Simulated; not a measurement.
# KLuO3 (Pm-3m): relaxation of the ions from a Python script

Where do the atoms of KLuO3 (Pm-3m) settle in the given cell? The task is a relaxation of the ions, for KLuO3 (Pm-3m).

Computed with an electronic-structure code through its Python package. Level of theory: DFT PBEsol+D4, plane waves, PAW.

## 1. The structure

The structure is cubic, space group Pm-3m (No. 221). The conventional cell has a = 4.376 Å, b = 4.376 Å, c = 4.376 Å, α = 90.00°, β = 90.00°, γ = 90.00°. K (site symmetry m-3m) has 12 O at 3.09 Å as nearest neighbours. Lu (site symmetry m-3m) is surrounded by 6 O at 2.19 Å. O (site symmetry 4/mmm) is surrounded by 2 Lu at 2.19 Å and 4 K at 3.09 Å.

The script holds or builds the structure itself.

## 2. The script

Input file run_relax.py:

```python
"""Relax the ions of KLuO3 at fixed cell."""

import json

import dft as az
from ase import Atoms
from ase.io import write
import matplotlib.pyplot as plt
import numpy as np
from pymatgen.core import Lattice, Structure
from pymatgen.io.ase import AseAtomsAdaptor

pmg_structure = Structure(
    Lattice([[4.375635, 0.0, 0.0], [0.0, 4.375635, 0.0], [0.0, 0.0, 4.375635]]),
    ["K", "Lu", "O", "O", "O"],
    [
        [0.0, 0.0, 0.0],
        [0.5, 0.5, 0.5],
        [0.5, 0.5, 0.0],
        [0.5, 0.0, 0.5],
        [0.0, 0.5, 0.5],
    ],
)
system = az.Crystal.from_ase(AseAtomsAdaptor.get_atoms(pmg_structure))

calculation = (
    system.calculation()
    .kpoints(5, 5, 5, center="monkhorst-pack")
    .functional("pbesol", dispersion="d4")
    .scf(tolerance=1e-06, max_iterations=80, lower_state_search="standard")
    .occupations(az.OccupationsMethod.COLD, width=0.05)
    .basis(39 * az.Ry, density_ratio=4)
    .relax(random_displacement=True, displacement_amplitude=0.03, displacement_seed=69)
    .density_of_states(energy_step=0.05, projected=True)
)
out = calculation.run(threads=1, pin="off", events_out="events.ndjson")
with open("events.ndjson") as stream:
    events = [json.loads(line) for line in stream]
steps = [e["data"] for e in events if e["event"] == "relax_step"]
summary = out.report
for s in steps:
    flag = "" if s["accepted"] else "  (rejected)"
    print("step %2d  E = %.5f eV  largest force component = %.4f eV/A%s" % (s["step"], s["lagrangian_ev"], s["allowed_force_max_ev_ang"], flag))

first, last = steps[0], steps[-1]
symbols = [site.symbol for site in out.lattice.sites]
print(f"energy gained {first['lagrangian_ev'] - last['lagrangian_ev']:.4f} eV in {len(steps) - 1} steps")

relaxed = Atoms(symbols, positions=[site.position_ang for site in out.lattice.sites], cell=out.lattice.cell_ang, pbc=True)
write("relaxed.extxyz", relaxed, format="extxyz")

fig, (top, bottom) = plt.subplots(2, 1, sharex=True, figsize=(4.5, 4))
top.plot([s["lagrangian_ev"] - last["lagrangian_ev"] for s in steps], "o-")
top.set_ylabel("E - E(final) (eV)")
bottom.semilogy([max(s["allowed_force_max_ev_ang"], 1e-6) for s in steps], "s-")
bottom.set(xlabel="step", ylabel="largest force (eV/A)")
fig.tight_layout()
fig.savefig("relax.png", dpi=100)

print("atom   start x y z (A)              end x y z (A)")
for symbol, a, b in zip(symbols, first["positions_ang"], last["positions_ang"]):
    print(f"{symbol:3s}", " ".join(f"{v:8.4f}" for v in a), "  ", " ".join(f"{v:8.4f}" for v in b))

n_atoms = len(summary["lattice"]["sites"])
print("F =", round(summary["free_energy_ev"], 4), "eV for", n_atoms, "atoms")
print("E(sigma -> 0) =", round(summary["energy_sigma0_ev"], 4), "eV, TS =", round(summary["entropy_ts_ev"], 5), "eV")
print("closed by", summary["closed_by"], "after", summary["n_iterations"], "iterations")

dos = out.density_of_states()
energy = np.asarray(dos.energies_ev) - dos.fermi_ev
projected = out.projected_density_of_states()
fig, ax = plt.subplots(figsize=(5, 3.4))
for name in sorted({site.species for site in projected.sites}):
    curve = sum(np.sum(part.g_bin_mean_per_ev, axis=0) for site in projected.sites if site.species == name for shell in site.shells for part in shell.curves)
    ax.plot(energy, curve, label=name)
    window = (energy > -4) & (energy <= 0)
    print(f"{name}: {curve[window].sum() * (energy[1] - energy[0]):.3f} projected states in the 4 eV under E_F")
ax.set(xlim=(-8, 6), xlabel="E - E_F (eV)", ylabel="states/eV")
ax.legend()
fig.savefig("pdos.png", dpi=100)
```

## 3. The calls as engine input

The engine receives this input:

```yaml
crystal:
  lattice:
    - [4.375635, 0.0, 0.0]
    - [0.0, 4.375635, 0.0]
    - [0.0, 0.0, 4.375635]
  atoms:
    - { symbol: K, position: [0.0, 0.0, 0.0] }
    - { symbol: Lu, position: [0.5, 0.5, 0.5] }
    - { symbol: O, position: [0.5, 0.5, 0.0] }
    - { symbol: O, position: [0.5, 0.0, 0.5] }
    - { symbol: O, position: [0.0, 0.5, 0.5] }
basis:
  ecutwfc: 530.622031796766
  ecutrho_ratio: 4
kpoints:
  mp_grid:
    grid: [5, 5, 5]
    shift: [0.0, 0.0, 0.0]
hamiltonian:
  xc: pbesol
  dispersion: d4
scf:
  max_iter: 80
  convergence:
    dr2_threshold: 1.0e-06
  lower_state_search: standard
  occupations:
    method: cold
    width: 0.05
relax:
  random_displacement:
    amplitude: 0.03
    seed: 69
output:
  dos:
    de: 0.05
    projected: true
```

## 4. Running it

Run with:

```sh
> python run_relax.py
```

What it wrote:

```text
DeckWarning: scf.convergence.dr2_threshold = 1e-6 eV is looser than this run's default, which is 1e-7 eV or tighter. The error in the forces grows as the threshold's square root, so leave the key out unless less accurate forces are enough
step  1  E = -17812.10251 eV  largest force component = 0.1197 eV/A
step  2  E = -17812.10496 eV  largest force component = 0.0883 eV/A
step  3  E = -17812.10664 eV  largest force component = 0.0019 eV/A
step  3  E = -17812.10664 eV  largest force component = 0.0019 eV/A
energy gained 0.0041 eV in 3 steps
atom   start x y z (A)              end x y z (A)
K    -0.0217   0.0156   0.0136      0.0103   0.0108  -0.0094
Lu    2.2127   2.2014   2.1780      2.1977   2.1974   2.1780
O     2.2005   2.1722  -0.0222      2.1980   2.1967  -0.0097
O     2.2018   0.0235   2.1755      2.1980   0.0095   2.1778
O     0.0208   2.1991   2.1693      0.0100   2.1974   2.1776
F = -17812.1066 eV for 5 atoms
E(sigma -> 0) = -17812.108 eV, TS = -0.00409 eV
closed by deck_thresholds after 5 iterations
K: 0.149 projected states in the 4 eV under E_F
Lu: 15.498 projected states in the 4 eV under E_F
O: 14.026 projected states in the 4 eV under E_F
```

(Warnings from the package without file and line.)

Wall time 93 s (1 thread of Arm Neoverse V2, shared host); peak memory 0.65 GiB.

It wrote relaxed.extxyz:

```xyz
5
Lattice="4.375635 0.0 0.0 0.0 4.375635 0.0 0.0 0.0 4.375635" Properties=species:S:1:pos:R:3 pbc="T T T"
K        0.01031284       0.01083209      -0.00939190
Lu       2.19774774       2.19741735       2.17798441
O        2.19802765       2.19669241      -0.00972962
O        2.19803175       0.00946683       2.17778479
O        0.00996367       2.19738955       2.17761629
```

Lines on the test bed's own set-up are left out of the output.

## 5. The run's own record

From the engine's report, whether the script printed it or not:

| item | value |
| --- | --- |
| SCF cycles in all | 33 |
| k-points solved | 63 |
| plane waves | 2325 |
| bands | 32 |
| valence electrons | 52 |
| free energy (eV) | -17812.10664 |
| Fermi level (eV) | 5.309 |
| lowest empty less highest filled level on the mesh, by band count (eV) | -0.366 |

## 6. Path of the relaxation

The steps of the relaxation:

| step | energy from step 1 (eV/cell) | largest force component (eV/Å) |
| --- | --- | --- |
| 1 | 0.0000 | 0.1197 |
| 2 | -0.0024 | 0.0883 |
| 3 | -0.0041 | 0.0019 |
| 3 | -0.0041 | 0.0019 |

Step 1 is the start.

## 7. Density of states

From dos.tsv among the run's results, states per cell in windows of 2 eV from the Fermi level (on a coarse mesh the curve is spiky, and it ends where the bands solved end):

| from | to | states |
| --- | --- | --- |
| -10 | -8 | 0.00 |
| -8 | -6 | 0.00 |
| -6 | -4 | 0.00 |
| -4 | -2 | 15.76 |
| -2 | 0 | 14.04 |
| 0 | 2 | 2.20 |
| 2 | 4 | 0.00 |
| 4 | 6 | 0.02 |
| 6 | 8 | 5.47 |

## 8. Results

| quantity | value |
| --- | --- |
| free energy | -17812.1066 eV (-3562.4213 eV/atom) |
| moves of the relaxation | 2 |
| energy gained | 0.8 meV/atom |
| last largest force component | 0.0019 eV/Å |

The relaxation took 2 moves; the largest shift is 0.040 Å, of atom 1 (K). The script had first distorted the structure, so the gain undoes that, in part or whole. Within 0.02 Å the atoms end in space group Pm-3m, from P1 at the start. What to keep in mind:
- The negative TS is no error: cold and Methfessel-Paxton smearing have a generalised entropy.
- The mesh is modest for a metal, so energies can be off by several to tens of meV an atom and pressures by half a GPa or more; differences at equal mesh fare better.
- Projections exist only for the shells that the potentials hold, some of them semicore, and samples at single energies can miss narrow peaks.
- Energies along a relaxation are free energies. 
- The first row is the displaced cell, and groups found at tight tolerances show what the force threshold leaves of the kick.
- The empty d shell of the heavier alkali and alkaline-earth atoms, which makes much of a conduction band, may have no channel.
- This cell is a computed structure, which may not be the phase found in nature.
- The computed bands are complete only to about 8.0 eV above the Fermi level; beyond that the density of states is undercounted.
